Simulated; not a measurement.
# ZnSe: levels of theory

The task, for ZnSe: compare levels of theory.

Method: DFT r2SCAN, scalar-relativistic, plane waves, PAW, and further levels as typed in the inputs.

**What was measured.**

“Alloy Disordering Effects on the Thermal Conductivity and Energy Gap Temperature Dependence of Cd1−xZnxSe Ternary Crystals Grown by the Bridgman Method”, 2023, pmc:10253836 reports, for a bulk crystal of ZnSe at 300 K: band gap 2.695 ± 0.003 eV (an exciton energy, a little under the gap).

The runs below are set against these values where they give the same quantity.

### Step 1. The structure to begin with

The structure is cubic, space group F-43m (No. 216). Conventional cell: a = 5.668 Å, b = 5.668 Å, c = 5.668 Å, α = 90.00°, β = 90.00°, γ = 90.00°. Zn (site symmetry -43m) is surrounded by 4 Se at 2.45 Å. Se (site symmetry -43m) is surrounded by 4 Zn at 2.45 Å.

Coordinates:

```xyz
2
Lattice="0.0000 2.8340 2.8340 2.8340 0.0000 2.8340 2.8340 2.8340 0.0000" Properties=species:S:1:pos:R:3 pbc="T T T"
Zn    0.0000    0.0000    0.0000
Se    1.4170    1.4170    1.4170
```

### Step 2. Single point: ZnSe, no spin

Contents of input.yaml:

```yaml
crystal:
  lattice:
    - [0.0, 2.834, 2.834]
    - [2.834, 0.0, 2.834]
    - [2.834, 2.834, 0.0]
  atoms:
    - { symbol: Zn, position: [0.0, 0.0, 0.0] }
    - { symbol: Se, position: [0.25, 0.25, 0.25] }
scf:
  occupations: { method: gaussian, width: 0.01 }
  n_extra_bands: 12
output:
  eigenvalues: true
  eigenstates: { kpoints: [[0, 0, 0]], e_range: [-2, 3] }
  write_density: true
  write_potential: true
  elf: true
  volumetric_format: npy
hamiltonian:
  xc: r2scan
kpoints:
  mp_grid: { grid: [6, 6, 6] }
```

Run with:

```console
dft run input.yaml --threads 4 --pin off --max-ram 16384MiB --backend cpu --events-out ev --progress --plain --runs-dir out
```

The log of the run, shortened:

```text
Warning: RAYON_NUM_THREADS=4 ignored (pool sized by the plan → 4); use --threads N
scf.n_extra_bands = 12 over 14 filled bands (N_el = 28.0): the run solves 26 bands
[...]
Pseudopotentials: kind: paw
Pseudopotential: Zn, paw, valence charge 12, recommended cutoff 500 eV (meta_gga), Zn.paw
Pseudopotential: Se, paw, valence charge 16, recommended cutoff 500 eV (meta_gga), Se.paw
Functional definition: r2SCAN
[...]
Crystal: 2 atoms, lattice volume = 45.523 Å³
Basis set: ecut = 500 eV, 1139 PW (Γ), exchange–correlation on 120×120×120 points (64 copies of the dense FFT grid, shifted against one another)
Bands: 26, of which v1, the nominal top of the filled ones, is band 14 counted from 1 (13 counted from 0)
Symmetry: 24 space group operations
Space group: F-43m (ITA 216), of the structure as read, at distance tolerance 3.6e-5 Å
k-points: 16 of 216 (time reversal used)
[...]
SCF iter   1: F=—  HF=-8805.498143 eV  |F-HF|=—  |Δ(HF+E_count)|=         —  Δρ=1.42e-2  dr2=4.24e-2  dr2_τ=5.69e-3  ethr=1.77e-3  ⟨swp⟩=6.0  Hψ=2116  notcnv=0  defer=16
[...]
SCF iter   7: F=-8805.494640 eV  HF=-8805.494640 eV  |F-HF|=1.80e-9  |Δ(HF+E_count)|=   4.11e-8  Δρ=6.88e-6  dr2=1.72e-8  dr2_τ=7.47e-11  ethr=3.57e-10  ⟨swp⟩=2.8  Hψ=1233  notcnv=0
[...]
NSCF: frozen V_eff on 1 k-points
SCF converged after 7 iterations
Free energy (F): -8805.494640 eV
[...]
E sigma→0 (E₀):  -8805.494640 eV
Fermi energy:    7.396116 eV
[...]
--- Band table (eV; the first three rows and the last of 16) ---
  k-point 0: bands = ["-41.1041", "-41.1041", "-41.1041", "-41.0981", "-41.0981", "-7.2438", "-0.2279", "-0.2279", "-0.2279", "0.1730", "0.1730", "6.4655", "6.4655", "6.4655", "8.3267", "12.7848", "12.7848", "12.7848", "17.0527", "18.5239", "18.5239", "20.2364", "20.2364", "20.2364", [...]
[...]
```

Wall time 1.4 s (4 threads of Intel Xeon Platinum 8488C (Sapphire Rapids), shared host); peak memory 0.47 GiB.

The maps below are laid out on this run's own conventional cell (a, b, c = 5.668, 5.668, 5.668 Å).

Density in a lattice plane of the grid's cell (edges 5.67 and 5.67 Å, at 0.000 of the third edge), which holds Zn.

Ten even steps from '0' (0.02 e/Å³) to '9' (46.22 e/Å³):
```
420000000000000000000002
000000000000000000000000
000000000000000000000000
000000000000000000000000
000000000000000000000000
000000000000000000000000
000000000000000000000000
000000000000000000000000
000000000002420000000000
000000000015951000000000
000000000002420000000000
000000000000000000000000
000000000000000000000000
000000000000000000000000
000000000000000000000000
000000000000000000000000
000000000000000000000000
000000000000000000000000
420000000000000000000002
951000000000000000000015
```
Columns run along the first of these edges and rows up along the second, over one cell in 24 and 20 even steps from the bottom left corner. Atoms in the plane (fractional): Zn at (0.00, 0.00), Zn at (0.50, 0.50).

ELF in the same plane.

Ten even steps from '0' (0.00) to '9' (0.58):
```
001222221000000012222210
012234443100000134443221
222346775310001357764322
223579987531113579997532
223689998642224689998632
113578997532223579997531
001357764322222346775310
000134443221012234443100
000012222210001222221000
000001222200000222210000
000012222210001222221000
000134443221012234443100
001357764322222346775310
113579997532223579987531
224689998632223689998642
223579997531113578997532
222346775310001357764322
012234443100000134443221
001222221000000012222210
000222210000000001222200
```
Columns run along the first of these edges and rows up along the second, over one cell in 24 and 20 even steps from the bottom left corner. Atoms in the plane (fractional): Zn at (0.00, 0.00), Zn at (0.50, 0.50).

Both are smooth fields of the valence electrons: close to the nuclei they are not physical.

The highest ELF values outside the cores: 0.83 on the Se–Zn line, 0.9 Å from Se.

### Step 3. Single point: r2SCAN with spin-orbit coupling

input.yaml: that of step 2 with these lines changed.

```diff
@@ -14,9 +14,9 @@
   eigenstates: { kpoints: [[0, 0, 0]], e_range: [-2, 3] }
-  write_density: true
-  write_potential: true
-  elf: true
-  volumetric_format: npy
 hamiltonian:
   xc: r2scan
+  pseudopotentials: { kind: paw_fr }
 kpoints:
   mp_grid: { grid: [6, 6, 6] }
+magnetization:
+  noncollinear: true
+  spin_orbit: true
```

Run with:

```console
dft run input.yaml --threads 4 --pin off --max-ram 16384MiB --backend cpu --events-out ev --progress --plain --runs-dir out
```

The log of the run, shortened:

```text
Warning: RAYON_NUM_THREADS=4 ignored (pool sized by the plan → 4); use --threads N
scf.n_extra_bands = 12 over 28 filled bands (N_el = 28.0): the run solves 40 bands
[...]
Pseudopotentials: kind: paw_fr
Pseudopotential: Zn, paw_fr, valence charge 12, recommended cutoff 500 eV (meta_gga), Zn.paw#standard-fr
Pseudopotential: Se, paw_fr, valence charge 16, recommended cutoff 500 eV (meta_gga), Se.paw#standard-fr
[... 1 set-up line as earlier in the session ...]
[...]
non-collinear run that drives no moment, with spin-orbit: no starting moment large enough to seed its density (crystal.atoms[].spin), no starting occupations that ask for one, no magnetisation constraint and no magnetic field, so the semilocal B_xc is pinned to zero
Crystal: 2 atoms, lattice volume = 45.523 Å³
Basis set: ecut = 500 eV, 1139 PW (Γ), exchange–correlation on 120×120×120 points (64 copies of the dense FFT grid, shifted against one another)
[...]
Projection manifold: j_resolved (fully-relativistic pseudo-atomic orbitals)
[...]
SCF iter   1: F=—  HF=-8800.276781 eV  |F-HF|=—  |Δ(HF+E_count)|=         —  Δρ=6.49e-2  dr2=1.09e0  dr2_τ=1.01e-3  dr2_m=0.00e0 (ungated)  ethr=3.10e-3  |M|=0.00e0 ∫|m|=0.00e0 μB  |m|>n=0.0e0 m-floor=0.0e0 τ_xc=0.0e0  β_m=0.30  ⟨swp⟩=8.1  Hψ=4346  notcnv=0  defer=11
[...]
SCF iter   8: F=-8799.979087 eV  HF=-8799.979087 eV  |F-HF|=1.06e-10  |Δ(HF+E_count)|=   8.51e-9  Δρ=2.97e-6  dr2=1.95e-9  dr2_τ=1.64e-11  dr2_m=0.00e0 (ungated)  ethr=2.88e-10  |M|=0.00e0 ∫|m|=0.00e0 μB  |m|>n=0.0e0 m-floor=0.0e0 τ_xc=0.0e0  ⟨swp⟩=1.9  Hψ=1804  notcnv=0
[...]
NSCF: frozen V_eff on 1 k-points
SCF converged after 8 iterations
Magnetization: |M| = 0.0000 μB,  M = (+0.0000, +0.0000, +0.0000) μB
Absolute magnetization: 0.0000 μB (∫|m|)
  site 0: m = (+0.0000, +0.0000, +0.0000) μB, |m| = 0.0000 μB  (R = 1.01 Å)
  site 1: m = (+0.0000, +0.0000, +0.0000) μB, |m| = 0.0000 μB  (R = 1.01 Å)
Free energy (F): -8799.979087 eV
[...]
E sigma→0 (E₀):  -8799.979087 eV
Fermi energy:    7.458551 eV
[...]
--- Band table (eV; the first three rows and the last of 16) ---
[...]
```

Wall time 4 s (4 threads of Intel Xeon Platinum 8488C (Sapphire Rapids), shared host); peak memory 0.72 GiB.

### Step 4. Single point: HSE06, no spin

input.yaml: that of step 3 with these lines changed.

```diff
@@ -15,8 +15,4 @@
 hamiltonian:
-  xc: r2scan
-  pseudopotentials: { kind: paw_fr }
+  xc: hse06
 kpoints:
   mp_grid: { grid: [6, 6, 6] }
-magnetization:
-  noncollinear: true
-  spin_orbit: true
```

Run with:

```console
dft run input.yaml --threads 4 --pin off --max-ram 16384MiB --backend cpu --events-out ev --progress --plain --runs-dir out
```

The log of the run, shortened:

```text
Warning: RAYON_NUM_THREADS=4 ignored (pool sized by the plan → 4); use --threads N
scf.n_extra_bands = 12 over 14 filled bands (N_el = 28.0): the run solves 26 bands
[...]
[... 1 set-up line as earlier in the session ...]
Pseudopotential: Zn, paw, valence charge 12, recommended cutoff 420 eV (normal), Zn.paw
Pseudopotential: Se, paw, valence charge 16, recommended cutoff 420 eV (normal), Se.paw
Functional definition: HSE06
[...]
Crystal: 2 atoms, lattice volume = 45.523 Å³
Basis set: ecut = 420 eV, 893 PW (Γ)
Bands: 26, of which v1, the nominal top of the filled ones, is band 14 counted from 1 (13 counted from 0)
[... 2 set-up lines as earlier in the session ...]
k-points: 16 of 216 (time reversal used)
[...]
SCF iter   1: F=—  HF=-8789.523408 eV  |F-HF|=—  |Δ(HF+E_count)|=         —  Δρ=1.62e-3  dr2=1.23e-3  ethr=1.77e-3  ⟨swp⟩=9.9  Hψ=2072  notcnv=0
[...]
Frozen-core exchange: fock
[...]
SCF 2 stopped early in 6 iterations: F = -8791.176326 eV  dr2 = 8.87e-7
hybrid outer 1: dexx = +1.117e-2 eV, tail = 7.41e-5 eV
[...]
Frozen-core exchange: fock
[...]
SCF iter   4: F=-8791.175983 eV  HF=-8791.175983 eV  |F-HF|=9.64e-11  |Δ(HF+E_count)|=   2.24e-8  Δρ=4.90e-6  dr2=6.00e-9  ethr=3.16e-10  ⟨swp⟩=3.0  Hψ=736  notcnv=0
[...]
hybrid outer 2: dexx = +7.662e-7 eV, tail = 4.01e-8 eV, Δε = 4.17e-3 eV (about 1.55e-4 eV left of the loop's levels)
NSCF: frozen V_eff on 1 k-points
hybrid SCF converged: 2 outer / 10 inner (+3 warm-up), last move |dexx| = 7.66e-7 eV, tail = 4.01e-8 eV
Stability not checked: this state was not tested for a lower state beside it, because the functional holds exact exchange (a hybrid, or Hartree-Fock), whose exchange loop this test does not read (fock_operator; see scf.lower_state_search)
Free energy (F): -8791.175983 eV
Frozen-core exchange: fock
[...]
E sigma→0 (E₀):  -8791.175983 eV
Fermi energy:    7.339554 eV
[...]
--- Band table (eV; the first three rows and the last of 16) ---
[... band rows left out ...]
[...]
```

Run time: 11 s. Hardware: 4 threads of Intel Xeon Platinum 8488C (Sapphire Rapids), shared host; peak memory 1.6 GiB.

### Step 5. Results

| step | level | volume (Å³/atom) | pressure (GPa) | energy (eV) | gap on the mesh (eV) | time |
| --- | --- | --- | --- | --- | --- | --- |
| 2 | r2SCAN | 22.76 | n/a | -8805.495 | 1.86 | 1.4 s |
| 3 | r2SCAN with spin-orbit coupling | 22.76 | n/a | -8799.979 | 1.74 | 4 s |
| 4 | HSE06 | 22.76 | n/a | -8791.176 | 2.41 | 11 s |

Totals of different systems or levels have different zeros; only balanced differences at one level mean anything.

In words: The gap on the mesh runs from 1.74 eV with r2SCAN with spin-orbit coupling to 2.41 eV with HSE06. Against the measured gap of ZnSe, 2.695 eV (an exciton energy, a little under the gap; 300 K; “Alloy Disordering Effects on the Thermal Conductivity and Energy Gap Temperature Dependence of Cd1−xZnxSe Ternary Crystals Grown by the Bridgman Method”, 2023, pmc:10253836), the calculated 2.41 eV is off by -0.28 eV. It is a Kohn-Sham gap, without temperature or zero-point motion.
